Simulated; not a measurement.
# C₂H₈InNOSi: one molecule under many settings, part 2 of 2

Gaussian basis; the settings change from run to run. Earlier steps stand in the parts before.

## Step 8: SPW92/def2-TZVP

Options: unrestricted orbitals.

Contents of in.yaml:

```yaml
crystal:
  periodic: [false, false, false]
  atoms:
    - {symbol: C, position_ang: [-1.978128, 0.417038, 0.460067]}
    - {symbol: C, position_ang: [-0.749493, 0.319018, -0.040545]}
    - {symbol: N, position_ang: [0.235744, 1.340633, 0.163502]}
    - {symbol: Si, position_ang: [0.139301, -1.271365, -0.569884]}
    - {symbol: O, position_ang: [0.585490, -1.226705, -2.171416]}
    - {symbol: In, position_ang: [1.979341, -0.367593, 0.981885]}
    - {symbol: H, position_ang: [-2.331283, 1.305997, 0.979862]}
    - {symbol: H, position_ang: [-2.668273, -0.414109, 0.387921]}
    - {symbol: H, position_ang: [0.675719, 1.627312, -0.704099]}
    - {symbol: H, position_ang: [-0.115042, 2.161274, 0.645478]}
    - {symbol: H, position_ang: [-0.811834, -2.401345, -0.352478]}
    - {symbol: H, position_ang: [-0.110562, -1.381769, -2.813056]}
    - {symbol: H, position_ang: [1.709599, -0.417018, 2.687909]}
    - {symbol: H, position_ang: [3.439409, 0.308622, 0.344864]}
basis:
  gaussian: {orbitals: def2-TZVP}
magnetization: {spin_polarized: true, initial_magnetization: 0}
hamiltonian: {xc: {name: SPW92}}
output: {forces: true}
```

Run with:

```bash
$ dft run in.yaml --threads 2 --pin off --events-out ev --progress --plain --max-ram 31744MiB --backend cpu
```

Standard output:

```text
Functional definition: SPW92
  name "SPW92"
  cite "Dirac, Proc. Camb. Phil. Soc. 26, 376 (1930) doi:10.1017/S0305004100016108"
  cite "Slater, Phys. Rev. 81, 385 (1951) doi:10.1103/PhysRev.81.385"
  cite "Perdew & Wang, Phys. Rev. B 45, 13244 (1992) doi:10.1103/PhysRevB.45.13244"
  exchange = slater_x
  correlation = pw_c
1658 factors; their error is unknown
mean field evaluation 1: about -18688.4867 eV, gradient 7.0e1 eV
mean field evaluation 2: about -18571.4595 eV, gradient 1.6e2 eV
mean field evaluation 4: about -18707.0282 eV, gradient 1.7e1 eV
mean field evaluation 8: about -18708.4013 eV, gradient 2.7e-1 eV
mean field evaluation 16: about -18708.3653 eV, gradient 7.0e-4 eV
mean field -18708.36529989 eV, -687.5197437854 hartree, gradient 3.5e-5 eV, S^2 0.000000; 0 other end points of the search recorded, 0 dependent functions left out
the calculation of the forces begins
reference -18708.36536240 eV, -687.5197460826 hartree; 35, 35 occupied and 224, 224 virtual orbitals, 1658 factors
Total energy: -18708.36536240 eV, -687.5197460826 hartree
Atom 0 at    -1.978128     0.417038     0.460067 Å, force     0.261463    -0.029607    -0.101517 eV/Å
Atom 1 at    -0.749493     0.319018    -0.040545 Å, force     0.393200     0.031192     0.017682 eV/Å
Atom 2 at     0.235744     1.340633     0.163502 Å, force    -0.218733    -0.792960     0.082533 eV/Å
Atom 3 at     0.139301    -1.271365    -0.569884 Å, force     0.174923     0.354467     0.057395 eV/Å
Atom 4 at     0.585490    -1.226705    -2.171416 Å, force     0.467530     0.115269     0.536436 eV/Å
Atom 5 at     1.979341    -0.367593     0.981885 Å, force    -0.231756     0.062745    -0.162176 eV/Å
Atom 6 at    -2.331283     1.305997     0.979862 Å, force    -0.090132     0.295782     0.176661 eV/Å
Atom 7 at    -2.668273    -0.414109     0.387921 Å, force    -0.221423    -0.284833    -0.036934 eV/Å
Atom 8 at     0.675719     1.627312    -0.704099 Å, force     0.308781     0.075614    -0.413735 eV/Å
Atom 9 at    -0.115042     2.161274     0.645478 Å, force    -0.188935     0.412160     0.313331 eV/Å
Atom 10 at    -0.811834    -2.401345    -0.352478 Å, force    -0.127765    -0.124403     0.034020 eV/Å
Atom 11 at    -0.110562    -1.381769    -2.813056 Å, force    -0.465149    -0.107710    -0.447525 eV/Å
Atom 12 at     1.709599    -0.417018     2.687909 Å, force    -0.008069     0.008628    -0.068185 eV/Å
Atom 13 at     3.439409     0.308622     0.344864 Å, force    -0.053936    -0.016343     0.012016 eV/Å
Dipole moment:    -0.515069     0.378622    -0.249452 e Å
```

Run time: 5.5 s. Hardware: 2 threads of AMD EPYC 7R13, shared host.

Largest force 0.827 eV/Å, dipole 3.30 D, ⟨S²⟩ 0.000.

## Step 9: wB97/def2-SVP

Options: charge +1, multiplicity 2.

in.yaml: that of step 8 with these lines changed.

```diff
@@ -18,5 +18,6 @@
 basis:
-  gaussian: {orbitals: def2-TZVP}
-magnetization: {spin_polarized: true, initial_magnetization: 0}
-hamiltonian: {xc: {name: SPW92}}
+  gaussian: {orbitals: def2-SVP}
+total_charge: 1
+magnetization: {spin_polarized: true, initial_magnetization: 1}
+hamiltonian: {xc: {name: wB97}}
 output: {forces: true}
```

Launched as before.

Standard output:

```text
Functional definition: wB97
  name "wB97"
  cite "Chai & Head-Gordon, J. Chem. Phys. 128, 084106 (2008) doi:10.1063/1.2834918"
  cite "Becke, J. Chem. Phys. 107, 8554 (1997) doi:10.1063/1.475007"
  parameter omega = 0.4/bohr
  parameter cx1 = 1.13116
  parameter cx2 = -2.74915
  parameter cx3 = 12.0900
  parameter cx4 = -5.71642
  parameter css1 = -2.55352
  parameter css2 = 11.8926
  parameter css3 = -26.9452
  parameter css4 = 17.0927
  parameter cos1 = 3.99051
  parameter cos2 = -17.0066
  parameter cos3 = 1.07292
  parameter cos4 = 8.88211
  # The coefficients of nought are those of the uniform gas.
  exchange = spin_sum(e_x_unif_sr(omega)*poly(b97_u_x, 1, cx1, cx2, cx3, cx4)) + exact_x_lr(omega)
  correlation = spin_sum(e_c_pw_same_spin*poly(b97_u_same, 1, css1, css2, css3, css4))
      + integral(e_c_pw_opposite_spin*poly(b97_u_opposite, 1, cos1, cos2, cos3, cos4))
1607 factors; their error is unknown
543 factors; integrals over basis functions are off by at most 1.9e-5 eV
mean field evaluation 1: about -18766.1330 eV, gradient 5.1e1 eV
mean field evaluation 2: about -18765.5549 eV, gradient 5.5e1 eV
mean field evaluation 4: about -18777.3128 eV, gradient 2.4e0 eV
mean field evaluation 8: about -18777.3514 eV, gradient 1.3e-1 eV
mean field evaluation 16: about -18777.2691 eV, gradient 5.8e-3 eV
mean field evaluation 32: about -18776.1071 eV, gradient 6.8e0 eV
mean field -18777.26911545 eV, -690.0519123027 hartree, gradient 4.3e-5 eV, S^2 0.757745; 2 other end points of the search recorded, 0 dependent functions left out
the calculation of the forces begins
reference -18777.26910164 eV, -690.0519117951 hartree; 35, 34 occupied and 105, 106 virtual orbitals, 1607 factors
Total energy: -18777.26910164 eV, -690.0519117951 hartree
Atom 0 at    -1.978128     0.417038     0.460067 Å, force    -0.113127    -0.586902    -0.085269 eV/Å
Atom 1 at    -0.749493     0.319018    -0.040545 Å, force     1.405633     0.352512     0.681502 eV/Å
Atom 2 at     0.235744     1.340633     0.163502 Å, force     0.552111    -0.431702     0.216146 eV/Å
Atom 3 at     0.139301    -1.271365    -0.569884 Å, force    -2.951233    -0.687644    -2.583603 eV/Å
Atom 4 at     0.585490    -1.226705    -2.171416 Å, force     0.578068     0.277998     1.300097 eV/Å
Atom 5 at     1.979341    -0.367593     0.981885 Å, force     1.364622     1.720890     1.611756 eV/Å
Atom 6 at    -2.331283     1.305997     0.979862 Å, force    -0.130810     0.423884    -0.093343 eV/Å
Atom 7 at    -2.668273    -0.414109     0.387921 Å, force    -0.323946    -0.410663     0.105571 eV/Å
Atom 8 at     0.675719     1.627312    -0.704099 Å, force     0.062011     0.301613    -0.393230 eV/Å
Atom 9 at    -0.115042     2.161274     0.645478 Å, force    -0.053326     0.326325     0.186035 eV/Å
Atom 10 at    -0.811834    -2.401345    -0.352478 Å, force     0.509988    -0.224810     0.359959 eV/Å
Atom 11 at    -0.110562    -1.381769    -2.813056 Å, force    -0.138524    -0.249511    -0.456326 eV/Å
Atom 12 at     1.709599    -0.417018     2.687909 Å, force    -0.403525    -0.402902    -0.364993 eV/Å
Atom 13 at     3.439409     0.308622     0.344864 Å, force    -0.357941    -0.409087    -0.484301 eV/Å
Dipole moment:    -0.720549     0.140009    -0.236538 e Å
```

It took 23 s on 2 threads of AMD EPYC 7R13, shared host; peak memory 0.61 GiB.

Largest force 3.982 eV/Å, ⟨S²⟩ 0.758.

## Step 10: The runs in one table

```
            level  charge  multiplicity               geometry  functions  energy (eV)   time
 SVWN5/def2-mTZVP       0             1                relaxed        163   -18708.050  2.2 s
wB97/x2c-TZVPPall       0             3                 shaken        338  -173669.994  9.5 s
     PBE/def2-SVP       1             2                relaxed        140   -18784.915   20 s
   PBE0/def2-TZVP       0             1                relaxed        259   -18786.189    6 s
 PBE/x2c-TZVPPall       0             1                relaxed        338  -173650.927  4.2 s
BCCD(T)/def2-SVPD       0             1  relaxed, point charge        203   -18736.706  6.5 s
  SPW92/def2-TZVP       0             1                relaxed        259   -18708.365  5.5 s
    wB97/def2-SVP       1             2                relaxed        140   -18777.269   23 s
```

## Step 11: Results

This closing draws on all 2 parts.

```
                                         quantity                    value
                                             runs                        8
                                         quickest  SVWN5/def2-mTZVP, 2.2 s
                                          slowest      wB97/def2-SVP, 23 s
spread of total energies, same state and geometry              154942.9 eV
                  dipole, same state and geometry           3.21 to 3.30 D
```

In words: Run time spans a factor of 11, from SVWN5/def2-mTZVP to wB97/def2-SVP. The jobs differ in tasks and options as well as level. Total energies at one charge and spin differ by 154943 eV between levels, so only differences within one level mean anything. Some of these runs are scalar-relativistic and others not, which shifts the totals of all-electron atoms past neon by eV; core potentials, where a basis has them, take the core out of the total altogether. At the PBE0-D4/def2-TZVP geometry and in the same state, runs without warnings or point charges leave forces up to 0.93 eV/Å (SVWN5/def2-mTZVP). At that geometry and state the dipole changes by 3 % between the lowest and highest value.
